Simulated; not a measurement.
# MnZn (P-6m2): settings compared, part 2 of 2

## (4) Relaxation of cell and atoms, PBE+D3(BJ)-ATM, collinear spin, ferromagnetic start

Input file input.yaml:

```yaml
crystal:
  lattice:
    - [2.6414918477, 0.0, 0.0]
    - [-1.3207459238, 2.287599044, 0.0]
    - [0.0, 0.0, 4.400949]
  atoms:
    - { symbol: Zn, position: [0.3333333333, 0.6666666667, 0.0] }
    - { symbol: Mn, position: [0.6666666667, 0.3333333333, 0.5], spin: 4.0 }
hamiltonian:
  xc: pbe
  pseudopotentials: { kind: paw }
  dispersion: d3bjatm
magnetization:
  spin_polarized: true
kpoints:
  mp_grid: { grid: [11, 11, 6] }
scf:
  occupations: { method: fermi_dirac, width: 0.05 }
output:
  forces: true
  stress: true
  eigenvalues: true
relax:
  f_tol: 0.01
  max_steps: 40
  cell: { stress_tol: 0.05 }
```

Potentials or basis: built-in PAW.

The run is started by

```bash
dft run input.yaml --threads 2 --pin off --max-ram 5632MiB --backend cpu --events-out ev --progress --plain --runs-dir out
```

The program printed:

```text
Warning: RAYON_NUM_THREADS=2 ignored (pool sized by the plan → 2); use --threads N
Engine: dft, aarch64-unknown-linux-gnu
Pseudopotentials: kind: paw
Pseudopotential: Zn, paw, valence charge 12, recommended cutoff 420 eV (normal), Zn.paw
Pseudopotential: Mn, paw, valence charge 15, recommended cutoff 420 eV (normal), Mn.paw
Functional definition: PBE
  parameter kappa = 0.804
  parameter beta = 0.06672455060314922
  exchange = pbe_x(kappa = kappa, mu = beta*pi^2/3)
  correlation = pbe_c(beta = beta)
Crystal: 2 atoms, lattice volume = 26.594 Å³
Basis set: ecut = 420 eV, 549 PW (Γ), exchange–correlation on 36×36×60 points (8 copies of the dense FFT grid, shifted against one another)
Bands: 20, of which v1, the nominal top of the filled ones, is band 14 counted from 1 (13 counted from 0)
Symmetry: 12 space group operations
Space group: P-6m2 (ITA 187), of the structure as read, at distance tolerance 3.0e-5 Å
Magnetic group: BNS 187.209 (UNI 1439), of the structure as read, at distance tolerance 3.0e-5 Å
k-points: 64 of 726 (time reversal used)
Non-local potential: Zn, projectors of the file, l = 0: 2, l = 1: 2, l = 2: 3, l = 3: 1
Non-local potential: Mn, projectors of the file, l = 0: 3, l = 1: 2, l = 2: 3, l = 3: 1
PAW form: soft (Blöchl's): semilocal exchange-correlation on the pseudo side does not see the compensation charge
PAW one-centre angular grid: Zn, 590 points (default); XC on 64 Gauss nodes
PAW one-centre angular grid: Mn, 590 points (default); XC on 64 Gauss nodes
Initial density: superposition of atomic densities (chi_scale 0.1, normalization cell)
Starting moments: Σ|m| = 4 μB on 1 of 2 sites
Initial wavefunctions: pseudopotential atomic-orbital guess
Functional: x = pbe(κ = 0.804, μ = 0.2195149727645171), c = pbe(β = 0.06672455060314922)
SCF iter   1: F=—  HF=-7217.785339 eV  |F-HF|=—  |Δ(HF+E_count)|=         —  Δρ=5.49e-2 (↑4.47e-2 ↓5.49e-2)  dr2=2.69e0  dr2_m=1.97e-1  M=3.302 μB ∫|m|=3.476 μB  β_m=0.30  ethr=3.10e-3  ⟨swp⟩=5.2  Hψ=10886  notcnv=0
Mixer restart at iter 1: flushing history
preconditioner: auto → none  [metal: Δε(μ)=0.006 eV  Ē_g=10.869 eV  σ=0.050 eV  W_gap=0.03  n_scr=2 (ndim 8)  ℏωp=31.4 eV  f_vac=0.000  D(μ)=1.65/eV (n_scr^D=22)  sad-step TF]
SCF iter   2: F=—  HF=-7217.833393 eV  |F-HF|=—  |Δ(HF+E_count)|=   4.81e-2  Δρ=3.50e-2 (↑2.41e-2 ↓3.50e-2)  dr2=1.25e0  dr2_m=1.24e-1  M=3.245 μB ∫|m|=3.436 μB  β_m=0.43  ethr=3.10e-3  ⟨swp⟩=2.1  Hψ=5333  notcnv=0  defer=159
SCF iter   3: F=—  HF=-7218.071847 eV  |F-HF|=—  |Δ(HF+E_count)|=   2.38e-1  Δρ=3.21e-2 (↑3.21e-2 ↓1.05e-2)  dr2=1.87e-1  dr2_m=9.47e-2  M=3.154 μB ∫|m|=3.343 μB  β_m=0.42  ethr=3.10e-3  ⟨swp⟩=2.5  Hψ=4333  notcnv=0  defer=153
[... 78 lines left out ...]
SCF converged after 10 iterations
Magnetization: 2.1552 μB (14.5776 up, 12.4224 down)
Absolute magnetization: 2.3254 μB (∫|ρ↑−ρ↓|, with the PAW one-centre terms)
Spin contamination: 0.0586 ħ² per cell (⟨S²⟩ above its minimum at these occupations)
Per-site moments (μB) at R_I (Å): [(-0.035643810753655775, 1.0711590473480561), (2.148757826796096, 1.0711590473480561)]
Free energy (F): -7218.225127 eV
Harris-Foulkes:  -7218.225127 eV  (|F-HF|=4.55e-12)
Internal energy: -7218.208504 eV  (E = F + TS)
E sigma→0 (E₀):  -7218.216816 eV
Entropy (-TS):   -0.016623 eV (-8.312 meV/atom)
Fermi energy:    15.157579 eV
--- Per-component energies (eV) ---
  E_band       = -127.318234
  E_kinetic    = 438.258128
  E_local      = -3191.366320  (includes V_loc(G=0)·N_el)
  E_nonlocal   = 850.886187
  E_hartree    = 1331.214973
  E_xc         = -253.054245
  E_vxc        = -200.365172  (∫ρ·V_xc dr)
  E_paw        = -3122.964796  (= ΣΔE_a)
  E_vpaw       = -687.160704  (= ΣTr[D̂ρ^β])
  E_aug_tail   = -0.000402  (compensation charges beyond the density's cutoff)
  E_ewald      = -3270.461283
  E_disp       = -0.720747  (pairwise vdW)
  E_smearing   = -0.016623  (= −TS)
  E_closure    = 0.000000  (closes the sum)
  Σ components = -7218.225127   (vs F -7218.225127, Δ=0.00e0)
--- Forces (eV/Å), atoms counted from 1 ---
  atom   1  Zn     0.00000000     0.00000000     0.00000000
  atom   2  Mn    -0.00000000    -0.00000000     0.00000000
  max |Σ_I F_I| component: 0.00e0 eV/Å
--- Stress (GPa, compression-positive) ---
        0.009663       0.000000       0.000000
        0.000000       0.009663       0.000000
        0.000000       0.000000      -0.002889
  P = ⅓ Tr σ = 0.0055 GPa (0.055 kbar)
--- Band table (eV; the first three rows and the last of 128) ---
  k-point 0 ↑: bands = ["-64.7416", "-33.5802", "-33.2394", "-33.2394", "5.1608", "7.3242", "7.8009", "7.8009", "8.3653", "8.3653", "11.7250", "13.3742", "13.8519", "13.8519", "14.8541", "14.8541", "18.7099", "34.5361", "34.9443", "34.9443"]
  k-point 1 ↑: bands = ["-64.7416", "-33.5805", "-33.2394", "-33.2394", "5.3546", "7.3734", "7.7984", "7.7984", "8.3648", "8.3648", "11.1142", "13.0486", "13.8611", "13.8611", "14.8505", "14.8505", "20.0259", "33.8444", "34.5899", "35.0478"]
  k-point 2 ↑: bands = ["-64.7416", "-33.5811", "-33.2394", "-33.2394", "5.8207", "7.5899", "7.7933", "7.7933", "8.3634", "8.3634", "9.6844", "12.8330", "13.8802", "13.8802", "14.8424", "14.8424", "22.8237", "30.1592", "34.7422", "35.2249"]
  k-point 63 ↓: bands = ["-62.3146", "-31.3668", "-31.2913", "-30.9109", "7.5933", "7.6256", "7.8534", "7.9532", "8.1226", "13.6844", "14.0133", "14.5159", "14.8259", "16.3601", "16.8438", "19.7605", "20.6578", "21.4166", "22.6849", "24.6172"]
--- Relaxed structure (4 steps of the walk, 4 accepted, 1 SCFs on fresh bases) ---
  F+E_penalty+E_count = -7218.22512738 eV   max|allowed force component| = 9.252e-17 eV/Å   (the final SCF, on the basis selected at the relaxed cell)
  cell:  # Å, volume = 25.2323 Å³
    - [2.596749205692257, -2.8378398546550264e-11, 0.0]
    - [-1.298374602821552, 2.2488507794007466, 0.0]
    - [0.0, 0.0, 4.320827910542965]
  atoms:
    - { symbol: Zn, position: [0.33333333333333337, 0.6666666666666667, 0.0] }
    - { symbol: Mn, position: [0.6666666666666667, 0.33333333333333326, 0.5] }
```

Run time: 24 s. Hardware: 2 threads of Arm Neoverse V2, shared host; peak memory 0.36 GiB.

Results:

| Quantity | Value |
| --- | --- |
| Free energy | -7218.2251 eV |
| Relaxed volume | 12.62 Å³/atom |
| Relaxed cell | a = 2.597 Å, b = 2.597 Å, c = 4.321 Å, α = 90.00°, β = 90.00°, γ = 120.00° |
| Space group after relaxing (to 0.05 Å) | P-6m2 (No. 187) |
| Energy gained by relaxing | 14.5 meV/atom |
| Ionic steps | 5 |
| Pressure after relaxing | 0.0 GPa |
| Band gap on the k mesh | none (metal or under the smearing width) |
| Net moment | 2.16 μB per cell |
| Absolute moment | 2.33 μB per cell |
| Site moments | Zn -0.04; Mn +2.15 μB |

Step by step:
```csv
step,energy change (eV),largest force (eV/Å),volume (Å³)
1,0.0000,0.0000,26.59
2,-0.0272,0.0000,25.61
3,-0.0297,0.0000,25.20
4,-0.0297,0.0000,25.23
5,-0.0289,0.0000,25.23
```

Final structure:
```
Zn Mn
1.0
     2.59675    0.00000    0.00000
    -1.29837    2.24885    0.00000
     0.00000    0.00000    4.32083
Zn Mn
1 1
Direct
  0.33333 0.66667 0.00000
  0.66667 0.33333 0.50000
```

Caveat: the plane-wave basis is chosen anew once the cell has moved, so the energies of steps on either side of that aren't comparable; pairwise dispersion overbinds metals, which lowers pressure and volume.

## (5) Relaxation of cell and atoms, PBE+D4, collinear spin, ferromagnetic start

input.yaml: that of step 4 with these lines changed.

```diff
@@ -11,3 +11,3 @@
   pseudopotentials: { kind: paw }
-  dispersion: d3bjatm
+  dispersion: d4
 magnetization:
```

Potentials or basis: built-in PAW.

The run is started by

```bash
dft run input.yaml --threads 2 --pin off --max-ram 5632MiB --backend cpu --events-out ev --progress --plain --runs-dir out
```

The program printed:

```text
Warning: RAYON_NUM_THREADS=2 ignored (pool sized by the plan → 2); use --threads N
[... 9 set-up lines as earlier in the session ...]
Crystal: 2 atoms, lattice volume = 26.594 Å³
Basis set: ecut = 420 eV, 549 PW (Γ), exchange–correlation on 36×36×60 points (8 copies of the dense FFT grid, shifted against one another)
Bands: 20, of which v1, the nominal top of the filled ones, is band 14 counted from 1 (13 counted from 0)
[... 2 set-up lines as earlier in the session ...]
Magnetic group: BNS 187.209 (UNI 1439), of the structure as read, at distance tolerance 3.0e-5 Å
k-points: 64 of 726 (time reversal used)
[... 6 set-up lines as earlier in the session ...]
Starting moments: Σ|m| = 4 μB on 1 of 2 sites
[... 2 set-up lines as earlier in the session ...]
SCF iter   1: F=—  HF=-7217.784331 eV  |F-HF|=—  |Δ(HF+E_count)|=         —  Δρ=5.49e-2 (↑4.47e-2 ↓5.49e-2)  dr2=2.69e0  dr2_m=1.97e-1  M=3.302 μB ∫|m|=3.476 μB  β_m=0.30  ethr=3.10e-3  ⟨swp⟩=5.2  Hψ=10886  notcnv=0
Mixer restart at iter 1: flushing history
preconditioner: auto → none  [metal: Δε(μ)=0.006 eV  Ē_g=10.869 eV  σ=0.050 eV  W_gap=0.03  n_scr=2 (ndim 8)  ℏωp=31.4 eV  f_vac=0.000  D(μ)=1.65/eV (n_scr^D=22)  sad-step TF]
SCF iter   2: F=—  HF=-7217.832385 eV  |F-HF|=—  |Δ(HF+E_count)|=   4.81e-2  Δρ=3.50e-2 (↑2.41e-2 ↓3.50e-2)  dr2=1.25e0  dr2_m=1.24e-1  M=3.245 μB ∫|m|=3.436 μB  β_m=0.43  ethr=3.10e-3  ⟨swp⟩=2.1  Hψ=5333  notcnv=0  defer=159
SCF iter   3: F=—  HF=-7218.070840 eV  |F-HF|=—  |Δ(HF+E_count)|=   2.38e-1  Δρ=3.21e-2 (↑3.21e-2 ↓1.05e-2)  dr2=1.87e-1  dr2_m=9.47e-2  M=3.154 μB ∫|m|=3.343 μB  β_m=0.42  ethr=3.10e-3  ⟨swp⟩=2.5  Hψ=4333  notcnv=0  defer=153
SCF iter   4: F=—  HF=-7218.388969 eV  |F-HF|=—  |Δ(HF+E_count)|=         —  Δρ=7.76e-2 (↑7.76e-2 ↓6.55e-2)  dr2=7.03e-2  dr2_m=1.24e0  M=2.284 μB ∫|m|=2.477 μB  β_m=1.00  ethr=6.92e-4  ⟨swp⟩=3.3  Hψ=5643  notcnv=0  defer=153
Mixer restart at iter 4: flushing history
[... 81 lines left out ...]
Per-site moments (μB) at R_I (Å): [(-0.03554494057165675, 1.070960433389891), (2.147228527702448, 1.070960433389891)]
Free energy (F): -7218.224705 eV
Harris-Foulkes:  -7218.224705 eV  (|F-HF|=0.00e0)
Internal energy: -7218.208056 eV  (E = F + TS)
E sigma→0 (E₀):  -7218.216380 eV
Entropy (-TS):   -0.016650 eV (-8.325 meV/atom)
Fermi energy:    15.167400 eV
--- Per-component energies (eV) ---
  E_band       = -127.061219
  E_kinetic    = 438.279579
  E_local      = -3190.418746  (includes V_loc(G=0)·N_el)
  E_nonlocal   = 850.876066
  E_hartree    = 1330.863177
  E_xc         = -253.065611
  E_vxc        = -200.380497  (∫ρ·V_xc dr)
  E_paw        = -3122.954880  (= ΣΔE_a)
  E_vpaw       = -687.143562  (= ΣTr[D̂ρ^β])
  E_aug_tail   = -0.000402  (compensation charges beyond the density's cutoff)
  E_ewald      = -3271.066537
  E_disp       = -0.720700  (pairwise vdW)
  E_smearing   = -0.016650  (= −TS)
  E_closure    = -0.000000  (closes the sum)
  Σ components = -7218.224705   (vs F -7218.224705, Δ=0.00e0)
--- Forces (eV/Å), atoms counted from 1 ---
  atom   1  Zn     0.00000000     0.00000000    -0.00000000
  atom   2  Mn    -0.00000000    -0.00000000    -0.00000000
  max |Σ_I F_I| component: 5.55e-17 eV/Å
--- Stress (GPa, compression-positive) ---
        0.009553       0.000000       0.000000
        0.000000       0.009553      -0.000000
        0.000000      -0.000000      -0.003138
  P = ⅓ Tr σ = 0.0053 GPa (0.053 kbar)
--- Band table (eV; the first three rows and the last of 128) ---
  k-point 0 ↑: bands = ["-64.7304", "-33.5691", "-33.2279", "-33.2279", "5.1672", "7.3324", "7.8097", "7.8097", "8.3746", "8.3746", "11.7346", "13.3833", "13.8626", "13.8626", "14.8657", "14.8657", "18.7241", "34.5507", "34.9632", "34.9632"]
  k-point 1 ↑: bands = ["-64.7304", "-33.5694", "-33.2279", "-33.2279", "5.3611", "7.3816", "7.8071", "7.8071", "8.3741", "8.3741", "11.1235", "13.0581", "13.8718", "13.8718", "14.8621", "14.8621", "20.0401", "33.8607", "34.6047", "35.0667"]
  k-point 2 ↑: bands = ["-64.7304", "-33.5701", "-33.2279", "-33.2279", "5.8274", "7.5982", "7.8021", "7.8021", "8.3727", "8.3727", "9.6931", "12.8427", "13.8909", "13.8909", "14.8540", "14.8540", "22.8383", "30.1755", "34.7568", "35.2436"]
  k-point 63 ↓: bands = ["-62.3048", "-31.3574", "-31.2817", "-30.9014", "7.6018", "7.6341", "7.8622", "7.9620", "8.1316", "13.6933", "14.0223", "14.5251", "14.8355", "16.3699", "16.8545", "19.7728", "20.6707", "21.4308", "22.6988", "24.6322"]
--- Relaxed structure (4 steps of the walk, 4 accepted, 1 SCFs on fresh bases) ---
  F+E_penalty+E_count = -7218.22470513 eV   max|allowed force component| = 8.327e-17 eV/Å   (the final SCF, on the basis selected at the relaxed cell)
  cell:  # Å, volume = 25.2183 Å³
    - [2.596267717308826, -2.8373135881958043e-11, 0.0]
    - [-1.2981338586298412, 2.248433798229066, 0.0]
    - [0.0, 0.0, 4.320031550403232]
  atoms:
    - { symbol: Zn, position: [0.3333333333333333, 0.6666666666666666, 0.0] }
    - { symbol: Mn, position: [0.6666666666666667, 0.33333333333333326, 0.5] }
```

It took 24 s on 2 threads of Arm Neoverse V2, shared host; peak memory 0.37 GiB.

Results:

* Free energy: -7218.2247 eV
* Relaxed volume: 12.61 Å³/atom
* Relaxed cell: a = 2.596 Å, b = 2.596 Å, c = 4.320 Å, α = 90.00°, β = 90.00°, γ = 120.00°
* Space group after relaxing (to 0.05 Å): P-6m2 (No. 187)
* Energy gained by relaxing: 14.8 meV/atom
* Ionic steps: 5
* Pressure after relaxing: 0.0 GPa
* Band gap on the k mesh: none (metal or under the smearing width)
* Net moment: 2.15 μB per cell
* Absolute moment: 2.32 μB per cell
* Site moments: Zn -0.04; Mn +2.15 μB

The path:
```
step  energy change (eV)  largest force (eV/Å)  volume (Å³)
   1              0.0000                0.0000        26.59
   2             -0.0277                0.0000        25.60
   3             -0.0303                0.0000        25.18
   4             -0.0303                0.0000        25.22
   5             -0.0295                0.0000        25.22
```

Final structure:
```
Zn Mn
1.0
     2.59627    0.00000    0.00000
    -1.29813    2.24843    0.00000
     0.00000    0.00000    4.32003
Zn Mn
1 1
Direct
  0.33333 0.66667 0.00000
  0.66667 0.33333 0.50000
```

Levels at points of the mesh, in eV from the Fermi level:
Spin up:
```
            k point  band 12  band 13  band 14  band 15  band 16  band 17
 (0.00, 0.00, 0.00)    -1.78    -1.30    -1.30    -0.30    -0.30     3.56
(0.00, 0.00, -0.50)    -2.37    -1.27    -1.27    -0.32    -0.32    10.40
```
Spin down:
```csv
k point,band 10,band 11,band 12,band 13,band 14,band 15
"(0.00, 0.00, 0.00)",-6.78,-2.36,-1.63,0.44,0.44,2.26
"(0.00, 0.00, -0.50)",-6.79,-6.21,-0.89,0.48,0.48,2.24
```

Caveat: the plane-wave basis is chosen anew once the cell has moved, so the energies of steps on either side of that aren't comparable; pairwise dispersion overbinds metals, which lowers pressure and volume.

## (6) Summary

```csv
level,gap on the mesh (eV),pressure (GPa),moment (μB),relaxed volume (Å³/atom)
PBE,none,0.0,2.21,13.02
PBE+D3(BJ),none,0.0,2.14,12.52
PBE+D3(BJ)-ATM,none,0.0,2.16,12.62
PBE+D4,none,0.0,2.15,12.61
```

Alike in all rows: task relaxation of cell and atoms; potentials or basis built-in PAW; spin collinear, ferromagnetic start; cell relaxed; k mesh 11 × 11 × 6; cutoff (eV) 420; smearing fermi-dirac 0.05 eV.

Caveats: the plane-wave basis is chosen anew once the cell has moved, so the energies of steps on either side of that aren't comparable; pairwise dispersion overbinds metals, which lowers pressure and volume (some runs).

Total energies depend on the potentials used, so only differences within one code and one set of settings carry meaning.
